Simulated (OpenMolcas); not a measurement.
**Pr³⁺ among point charges: CASSCF and CASPT2 levels and susceptibility**

Aim: the splitting of the states of Pr³⁺ in the field of 6 point charges, its lowest levels with spin-orbit coupling and its magnetic susceptibility.

Method: state-averaged CASSCF and CASPT2, spin-orbit coupling by RASSI with atomic mean-field integrals. Code: OpenMolcas 26.06.

**1. The system**

```
Species                           : Pr³⁺ (praseodymium, Z = 59, 56 electrons)
Basis                             : ANO-RCC-VTZP [8s7p5d3f2g1h], 104 functions
Scalar Hamiltonian                : DKH2, point nucleus
Inactive shells                   : 1s 2s 2p 3s 3p 3d 4s 4p 4d 5s 5p
Active space                      : 2 electrons in 7 orbitals (4f)
Some configurations of this space : 4f²
Orbitals                          : optimised for the highest spin of each parity, averaged over all roots
```

The outer shells:

4f2
```
4f [↑ ][↑ ][  ][  ][  ][  ][  ]
```

The ion sits among 6 point charges of -1 e arranged as an octahedron (Oh), 2.6 Å from the ion.

The work runs as a chain of OpenMolcas steps in one folder; each step below is one input file. Labels, J, g values, rates, χT and fits are worked out afterwards by a script from the matrices that RASSI stores. The input lists half of the charges; inversion (Group=XYZ) makes the rest.

**2. GATEWAY and SEWARD: basis and integrals**

a.inp

```
&GATEWAY
Coord
1

Pr 0.0 0.0 0.0
Basis=ANO-RCC-VTZP
Group=XYZ
NoMove
AngMom=0.0 0.0 0.0
AMFI
XField
3 Angstrom 0
2.600000 0.000000 0.000000 -1.000000
0.000000 2.600000 0.000000 -1.000000
0.000000 0.000000 2.600000 -1.000000
&SEWARD
```

On the command line:

```
$ OMP_NUM_THREADS=1 MOLCAS_MEM=2252 MOLCAS_PROJECT=a pymolcas a.inp > a.log
```

The log of the run:

```text
Basis set label: PR.ANO-RCC...8S7P5D3F2G1H.

      Electronic valence basis set:
      ------------------
      Associated Effective Charge  59.000000 au
      Associated Actual Charge     59.000000 au
      Nuclear Model: Point charge

      Shell  nPrim  nBasis  Cartesian Spherical Contaminant
         s      25       8        X
         p      22       7        X
         d      15       5                 X
         f      11       3                 X
         g       4       2                 X
         h       2       1                 X
                  Relativistic Douglas-Kroll-Hess integrals:
                    - DKH order of Hamiltonian: 2
                    - DKH order of Properties : 0
                  Atomic mean-field integrals
```

**3. CASSCF: triplets of even parity, 21 roots**

a.inp

```
&RASSCF
FileOrb=start.orb
Symmetry=1
Spin=3
nActEl=2 0 0
Inactive=15 12
Ras2=0 7
CIRoot=21 21 1
SDav=21
CIMx=300
Iter=120 100
PrWF=0.3
OrbListing=Nothing
MaxOrb=0
>>> COPY $Project.JobIph JOB001
```

start.orb holds the contracted functions of the basis, ordered by shell, or the orbitals of the step before.

The log of the run (excerpt; [...] marks lines left out):

```text
[...]
      Number of active orbitals                  7
[...]
      Spin quantum number                      1.0
[...]
      Active orbitals                            0   7
[...]
      Number of CSFs                            21
      Number of root(s) required                21
[...]
      Convergence after  9 iterations
[...]
      Natural orbitals and occupation numbers for root  1
      sym 2:   0.045980   0.614291   0.045980   0.339729  -0.000000   0.339729   0.614291
      Natural orbitals and occupation numbers for root  2
      sym 2:   0.614273   0.045961  -0.000000   0.614273   0.045961   0.339766   0.339766
      Natural orbitals and occupation numbers for root  3
      sym 2:   0.614663   0.046379  -0.000000   0.338958   0.614663   0.338958   0.046379
::    RASSCF root number  1 Total energy:  -9232.15068859
::    RASSCF root number  2 Total energy:  -9232.15068859
::    RASSCF root number  3 Total energy:  -9232.15068859
[...]
::    RASSCF root number 18 Total energy:  -9232.12217980
::    RASSCF root number 19 Total energy:  -9232.02293585
::    RASSCF root number 20 Total energy:  -9232.02293585
::    RASSCF root number 21 Total energy:  -9232.02293585
```

**4. CASSCF: singlets of even parity, 28 roots**

a.inp

```
&RASSCF
FileOrb=start.orb
Symmetry=1
Spin=1
nActEl=2 0 0
Inactive=15 12
Ras2=0 7
CIRoot=28 28 1
SDav=28
CIMx=300
Iter=120 100
PrWF=0.3
OrbListing=Nothing
MaxOrb=0
CIOnly
>>> COPY $Project.JobIph JOB002
```

The log of the run (excerpt; [...] marks lines left out):

```text
[...]
      Number of active orbitals                  7
[...]
      Spin quantum number                      0.0
[...]
      Active orbitals                            0   7
[...]
      Number of CSFs                            28
      Number of root(s) required                28
[...]
      Natural orbitals and occupation numbers for root  1
      sym 2:   0.027985   1.127811   0.262745   0.262745   0.262745   0.027985   0.027985
      Natural orbitals and occupation numbers for root  2
      sym 2:   0.255586  -0.000000   0.265420   0.478994   0.265420   0.478994   0.255586
      Natural orbitals and occupation numbers for root  3
      sym 2:  -0.000000   0.098141   0.098141   0.261673   0.640186   0.640186   0.261673
::    RASSCF root number  1 Total energy:  -9232.11964138
::    RASSCF root number  2 Total energy:  -9232.11939811
::    RASSCF root number  3 Total energy:  -9232.11939811
[...]
::    RASSCF root number 25 Total energy:  -9232.03286979
::    RASSCF root number 26 Total energy:  -9232.03276395
::    RASSCF root number 27 Total energy:  -9232.03276395
::    RASSCF root number 28 Total energy:  -9231.86666114
```

CIOnly: the orbitals of an earlier block are kept, and only the CI is solved.

**5. State interaction with spin-orbit coupling**

a.inp

```
&RASSI
NrOfJobIphs=2 21 27
1 2 3 4 5 6 7 8 9 10 11 12 13 14 15 16 17 18 19 20 21
1 2 3 4 5 6 7 8 9 10 11 12 13 14 15 16 17 18 19 20 21 22 23 24 25 26 27
IphNames
JOB001
JOB002
EJob
SpinOrbit
DIPRint=1.0
SOCoupling=1000.0
Subsets=2
Property=9
'ANGMOM' 1 'ANGMOM' 2 'ANGMOM' 3 'MLTPL  1' 1 'MLTPL  1' 2 'MLTPL  1' 3
'AMFI' 1 'AMFI' 2 'AMFI' 3
SOProperty=3
'ANGMOM' 1 'ANGMOM' 2 'ANGMOM' 3
```

The log of the run (excerpt; [...] marks lines left out):

```text
SPIN-FREE ENERGIES:
  (Shifted by EMIN (a.u.) =      -9232.1506885947)
 SF State       Relative EMIN(au)   Rel lowest level(eV)    D:o, cm**(-1)      L_eff
     1             0.0000000000        0.0000000000              0.0000         5.0
     2             0.0000000000        0.0000000000              0.0000         5.0
     3             0.0000000000        0.0000000000              0.0000         5.0
     4             0.0004204209        0.0114402366             92.2717         5.0
     5             0.0004204209        0.0114402366             92.2717         5.0
     6             0.0004204209        0.0114402366             92.2717         5.0
     7             0.0010814007        0.0294264115            237.3400         5.0
     8             0.0010814007        0.0294264115            237.3400         5.0
     9             0.0012248354        0.0333294688            268.8203         5.0
    10             0.0012248354        0.0333294688            268.8203         5.0
[...]
Eigenvalues of complex Hamiltonian:
   -----------------------------------
  (Shifted by EMIN (a.u.) =      -9232.1506885947)
 SO State       Relative EMIN(au)   Rel lowest level(eV)    D:o, cm**(-1)     J-value
     1            -0.0122382269        0.0000000000              0.0000         3.2
     2            -0.0119010429        0.0091752427             74.0033         3.8
     3            -0.0119010430        0.0091752403             74.0033         1.6
     4            -0.0119010429        0.0091752423             74.0033         3.8
     5            -0.0116657337        0.0155783340            125.6477         3.5
     6            -0.0116657337        0.0155783335            125.6477         2.8
     7            -0.0110816441        0.0314722214            253.8406         3.5
     8            -0.0110816441        0.0314722212            253.8406         3.0
     9            -0.0110816441        0.0314722213            253.8406         3.0
    10            -0.0016147768        0.2890788028           2331.5778         3.5
    11            -0.0016147768        0.2890788025           2331.5778         3.5
[...]
```

Time for these steps: 11 s (1 thread, shared host).

States without spin-orbit coupling:

```
state  degeneracy  E (cm-1)  free-ion L (%)
  3T1           3         0         H (100)
  3T2           3        92         H (100)
   3E           2       237         H (100)
  3T1           3       269         H (100)
  3T1           3      6052         F (100)
  3T2           3      6151         F (100)
  3A2           1      6257         F (100)
  1A1           1      6814         G (100)
  1T1           3      6867         G (100)
   1E           2      6903         G (100)
  1T2           3      7101         G (100)
  1T2           3     21096         D (100)
   1E           2     21384         D (100)
  1A1           1     25483         I (100)
  1T1           3     25531         I (100)
  1T2           3     25585         I (100)
  1A2           1     25788         I (100)
  1T2           3     25858         I (100)
   1E           2     25881         I (100)
  3T1           3     28038         P (100)
```

With spin-orbit coupling:

| E (cm-1) | Degeneracy | Label | 2S+1 | J | abs mJ (%) |
| --- | --- | --- | --- | --- | --- |
| 0.0 | 1 | A1 | 3 | 4.00 | 0 (58) |
| 74.0 | 3 | T1 | 3 | 4.00 | 1 (58) |
| 125.6 | 2 | E | 3 | 4.00 | 2 (50) |
| 253.8 | 3 | T2 | 3 | 4.00 | 3 (58) |
| 2332 | 3 | T1 | 3 | 5.00 | 5 (35) |
| 2376 | 3 | T2 | 3 | 5.00 | 2 (33) |
| 2484 | 2 | E | 3 | 5.00 | 2 (50) |
| 2506 | 3 | T1 | 3 | 5.00 | 3 (57) |
| 4708 | 2 | E | 3 | 6.00 | 0 (44) |
| 4724 | 3 | T2 | 3 | 6.00 | 1 (54) |
| 4776 | 1 | A2 | 3 | 6.00 | 2 (69) |
| 4889 | 3 | T2 | 3 | 6.00 | 5 (39) |
| 4922 | 3 | T1 | 3 | 6.00 | 4 (33) |
| 4949 | 1 | A1 | 3 | 6.00 | 4 (87) |
| 6907 | 2 | E | 3 | 2.00 | 2 (50) |
| 6958 | 3 | T2 | 3 | 2.01 | 1 (67) |
| 8311 | 1 | A1 | 1 | 4.00 | 0 (58) |
| 8330 | 3 | T1 | 3 | 3.74 | 1 (49) |
| 8380 | 3 | T2 | 3 | 3.19 | 1 (36) |
| 8385 | 2 | E | 1 | 4.00 | 2 (50) |
| 8415 | 3 | T1 | 3 | 3.32 | 1 (35) |
| 8432 | 1 | A2 | 3 | 3.00 | 2 (100) |
| 8536 | 3 | T2 | 3 | 3.85 | 3 (53) |
| 11393 | 1 | A1 | 3 | 4.00 | 0 (58) |

Powder χT (cm³ K/mol): 0.06 at 2 K, 0.15 at 5 K, 0.30 at 10 K, 0.60 at 20 K, 1.19 at 50 K, 1.46 at 100 K, 1.54 at 150 K, 1.58 at 200 K, 1.60 at 250 K, 1.62 at 300 K.

Stevens parameters of the J = 4 multiplet, 254 cm⁻¹ wide (cm⁻¹): B40 = -7.618e-02, B44 = -3.809e-01, B60 = 8.740e-05, B64 = -1.831e-03.

Orbitals of the lowest block (energies include the constant potential of the surroundings):

```
shell     space  energy (hartree)  mean occupation  ⟨r²⟩ (bohr²)
   1s  inactive        -1548.8918            2.000      0.000755
   2s  inactive         -253.2915            2.000        0.0124
   2p  inactive         -226.7688            6.000       0.00995
   3s  inactive          -56.3465            2.000        0.0840
   3p  inactive          -47.7095            6.000        0.0840
   3d  inactive          -35.4092           10.000        0.0717
   4s  inactive          -11.8839            2.000         0.435
   4p  inactive           -8.9425            6.000         0.490
   4d  inactive           -4.5716           10.000         0.607
   4f      RAS2                              2.000          1.21
   5s  inactive           -1.5662            2.000          2.49
   5p  inactive           -0.7235            6.000          3.22
```

**6. CASPT2: IPEA 0.25, imaginary shift 0.1 (closed shells correlated: 5s 5p)**

a.inp

```
>>> COPY JOB001 $Project.JobIph
&CASPT2
Multistate=21 1 2 3 4 5 6 7 8 9 10 11 12 13 14 15 16 17 18 19 20 21
NoMult
Frozen=14 9
IPEA=0.25
Imaginary=0.1
MaxIter=60
WThr=0.0 0.3 0.05
PrWF=0.5
NoMix
>>> COPY JOB002 $Project.JobIph
&CASPT2
Multistate=27 1 2 3 4 5 6 7 8 9 10 11 12 13 14 15 16 17 18 19 20 21 22
23 24 25 26 27
NoMult
Frozen=14 9
IPEA=0.25
Imaginary=0.1
MaxIter=60
WThr=0.0 0.3 0.05
PrWF=0.5
NoMix
```

The log of the run:

```text
Orbital specifications:
      -----------------------

      Symmetry species                           1   2
                                                ag  au
      Frozen orbitals                           14   9
      Inactive orbitals                          1   3
      Active orbitals                            0   7
      Secondary orbitals                        36  34
      Deleted orbitals                           0   0
      Number of basis functions                 51  53
Type of calculation                        SS-CASPT2
      Fock operator                              state-specific
      IPEA shift                                 0.25
      Real shift                                 0.00
      Imaginary shift                            0.10
      The input orbitals will be transformed to quasi-canonical
Reference energy:       -9232.1506885947
      E2 (Non-variational):      -0.2499966518
      Shift correction:          -0.0002054961
      E2 (Variational):          -0.2502021479
      Total energy:           -9232.4008907425
      Residual norm:              0.0000008347
      Reference weight:           0.93902
      Contributions to the CASPT2 correlation energy
      Active & Virtual Only:         -0.0049997084
      One Inactive Excited:          -0.0693849311
      Two Inactive Excited:          -0.1756120123
Reference energy:       -9232.1506885947
      E2 (Non-variational):      -0.2500029658
      Shift correction:          -0.0002055366
      E2 (Variational):          -0.2502085024
      Total energy:           -9232.4008970971
      Residual norm:              0.0000008351
      Reference weight:           0.93902
      Contributions to the CASPT2 correlation energy
      Active & Virtual Only:         -0.0049996997
      One Inactive Excited:          -0.0693912463
      Two Inactive Excited:          -0.1756120198
::    CASPT2 Root  1     Total energy:  -9232.40089074
::    CASPT2 Root  2     Total energy:  -9232.40089710
::    CASPT2 Root  3     Total energy:  -9232.40090029
::    CASPT2 Root  4     Total energy:  -9232.40028969
::    CASPT2 Root  5     Total energy:  -9232.40028966
::    CASPT2 Root  6     Total energy:  -9232.40028807
::    CASPT2 Root  7     Total energy:  -9232.39919917
::    CASPT2 Root  8     Total energy:  -9232.39929562
::    CASPT2 Root  9     Total energy:  -9232.39977319
::    CASPT2 Root 10     Total energy:  -9232.39957245
::    CASPT2 Root 11     Total energy:  -9232.39958730
::    CASPT2 Root 12     Total energy:  -9232.37888112
::    CASPT2 Root 13     Total energy:  -9232.37887720
::    CASPT2 Root 14     Total energy:  -9232.37887687
::    CASPT2 Root 15     Total energy:  -9232.37880018
::    CASPT2 Root 16     Total energy:  -9232.37881357
::    CASPT2 Root 17     Total energy:  -9232.37880574
::    CASPT2 Root 18     Total energy:  -9232.37918518
::    CASPT2 Root 19     Total energy:  -9232.29579608
::    CASPT2 Root 20     Total energy:  -9232.29594116
::    CASPT2 Root 21     Total energy:  -9232.29590171
Orbital specifications:
      -----------------------

      Symmetry species                           1   2
                                                ag  au
      Frozen orbitals                           14   9
      Inactive orbitals                          1   3
      Active orbitals                            0   7
      Secondary orbitals                        36  34
      Deleted orbitals                           0   0
      Number of basis functions                 51  53
Type of calculation                        SS-CASPT2
      Fock operator                              state-specific
      IPEA shift                                 0.25
      Real shift                                 0.00
      Imaginary shift                            0.10
      The input orbitals will be transformed to quasi-canonical
Reference energy:       -9232.1196413840
      E2 (Non-variational):      -0.2508801863
      Shift correction:          -0.0002296707
      E2 (Variational):          -0.2511098570
      Total energy:           -9232.3707512410
      Residual norm:              0.0000001689
      Reference weight:           0.93845
      Contributions to the CASPT2 correlation energy
      Active & Virtual Only:         -0.0081470196
      One Inactive Excited:          -0.0671855688
      Two Inactive Excited:          -0.1755475978
Reference energy:       -9232.1193981108
      E2 (Non-variational):      -0.2541601755
      Shift correction:          -0.0007536440
      E2 (Variational):          -0.2549138195
      Total energy:           -9232.3743119303
      Residual norm:              0.0000000799
      Reference weight:           0.93485
      Contributions to the CASPT2 correlation energy
      Active & Virtual Only:         -0.0092660805
      One Inactive Excited:          -0.0692217312
      Two Inactive Excited:          -0.1756723638
::    CASPT2 Root  1     Total energy:  -9232.37075124
::    CASPT2 Root  2     Total energy:  -9232.37431193
::    CASPT2 Root  3     Total energy:  -9232.37340751
::    CASPT2 Root  4     Total energy:  -9232.37347964
::    CASPT2 Root  5     Total energy:  -9232.37065222
::    CASPT2 Root  6     Total energy:  -9232.37050307
::    CASPT2 Root  7     Total energy:  -9232.37008056
::    CASPT2 Root  8     Total energy:  -9232.36997710
::    CASPT2 Root  9     Total energy:  -9232.37008919
::    CASPT2 Root 10     Total energy:  -9232.32311985
::    CASPT2 Root 11     Total energy:  -9232.32312851
::    CASPT2 Root 12     Total energy:  -9232.32311671
::    CASPT2 Root 13     Total energy:  -9232.32120712
::    CASPT2 Root 14     Total energy:  -9232.32120377
::    CASPT2 Root 15     Total energy:  -9232.29751705
::    CASPT2 Root 16     Total energy:  -9232.29745524
::    CASPT2 Root 17     Total energy:  -9232.29574396
::    CASPT2 Root 18     Total energy:  -9232.29571021
::    CASPT2 Root 19     Total energy:  -9232.29617424
::    CASPT2 Root 20     Total energy:  -9232.29617042
::    CASPT2 Root 21     Total energy:  -9232.29616790
::    CASPT2 Root 22     Total energy:  -9232.29625488
::    CASPT2 Root 23     Total energy:  -9232.29112635
::    CASPT2 Root 24     Total energy:  -9232.29112965
::    CASPT2 Root 25     Total energy:  -9232.29113196
::    CASPT2 Root 26     Total energy:  -9232.29381699
::    CASPT2 Root 27     Total energy:  -9232.29396548
```

Time for this run: 24 s (1 thread, shared host).

SS-CASPT2: lowest energy less the reference's lowest, -0.2502 hartree; reference weights 0.923 to 0.939.

States without spin-orbit coupling:

```
state  degeneracy  E (cm-1)  free-ion L (%)
  3T1           3         0         H (100)
  3T2           3       133         H (100)
  3T1           3       275         H (100)
   3E           2       362         H (100)
  3A2           1      4765         F (100)
  3T1           3      4832         F (100)
  3T2           3      4848         F (100)
  1T1           3      5962         G (100)
  1A1           1      6616         G (100)
   1E           2      6654         G (100)
  1T2           3      6770         G (100)
  1T2           3     17069         D (100)
   1E           2     17490         D (100)
  1A1           1     22689         I (100)
  1T1           3     22955         I (100)
  1A2           1     22966         I (100)
  1T2           3     22985         I (100)
  3T1           3     23048         P (100)
   1E           2     23485         I (100)
  1T2           3     24091         I (100)
```

With spin-orbit coupling:

```
E (cm-1)  Degeneracy  Label  2S+1     J  abs mJ (%)
       0           1     A1     3  4.00      0 (58)
      87           3     T1     3  4.00      1 (58)
     150           2      E     3  4.00      2 (50)
     300           3     T2     3  4.00      3 (58)
    2360           3     T1     3  5.00      5 (35)
    2410           3     T2     3  5.00      2 (33)
    2500           2      E     3  5.00      2 (50)
    2580           3     T1     3  5.00      3 (55)
    4720           2      E     3  6.00      0 (44)
    4740           3     T2     3  6.00      1 (54)
    4820           1     A2     3  6.00      2 (69)
    4950           1     A1     3  6.00      4 (87)
    4960           3     T2     3  5.99      5 (40)
    4970           3     T1     3  6.00      4 (33)
    5600           3     T2     3  2.01      1 (67)
    5620           2      E     3  2.01      2 (50)
    7090           3     T2     3  3.01      1 (42)
    7120           3     T1     3  3.01      3 (42)
    7140           1     A2     3  3.00     2 (100)
    7300           3     T1     3  4.00      1 (58)
    7570           1     A1     3  4.01      0 (58)
    7580           2      E     3  4.00      2 (50)
    7600           3     T2     3  4.00      3 (58)
   10380           3     T1     1  4.00      1 (58)
```

Powder χT (cm³ K/mol): 0.05 at 2 K, 0.13 at 5 K, 0.25 at 10 K, 0.50 at 20 K, 1.08 at 50 K, 1.41 at 100 K, 1.52 at 150 K, 1.56 at 200 K, 1.59 at 250 K, 1.61 at 300 K.

**7. The methods side by side**

A. CASSCF
B. SS-CASPT2, IPEA 0.25, imaginary shift 0.1 (closed shells correlated: 5s 5p)

```
method  ground state  first state of that spin (cm-1)  first gap with spin-orbit (cm-1)  χT at 300 K
     A           3T1                        3T2 92.27                              74.0         1.62
     B           3T1                        3T2 133.2                              87.3         1.61
```

**8. Results**

| quantity | value |
| --- | --- |
| method | SS-CASPT2, IPEA 0.25, imaginary shift 0.1 (closed shells correlated: 5s 5p) |
| spin-free ground state | 3T1, 3-fold in its orbital part |
| first state of the same spin within the active space | 3T2 at 133 cm⁻¹ |
| lowest level | 1-fold A1 |
| next level | 87.3 cm⁻¹ |
| χT at 300 K | 1.61 cm³ K/mol |
| effective moment at 300 K | 3.59 μB |

Cost by method:

```
                                              method  time of its own steps  time with the reference
                                           A. CASSCF                   11 s                     11 s
B. SS-CASPT2, IPEA 0.25, imaginary shift 0.1, +5s 5p                   24 s                     35 s
```

Times are of one thread on a shared host.

The spin-free ground state (3T1) comes to 100 % from free-ion H terms and keeps the highest spin of the shell. The singlets rest on orbitals optimised for another spin in at least one step, which raises them against the optimised states. Not all states of the active space went into the spin-orbit step. CASPT2 does not keep the components of a term degenerate, and the means are used. Point charges carry no covalency, so the field is a model and not that of real ligands.

Timing: of two timed runs behind this, the shorter took 11 s of wall time and the longer 24 s, on one thread (processor not recorded).
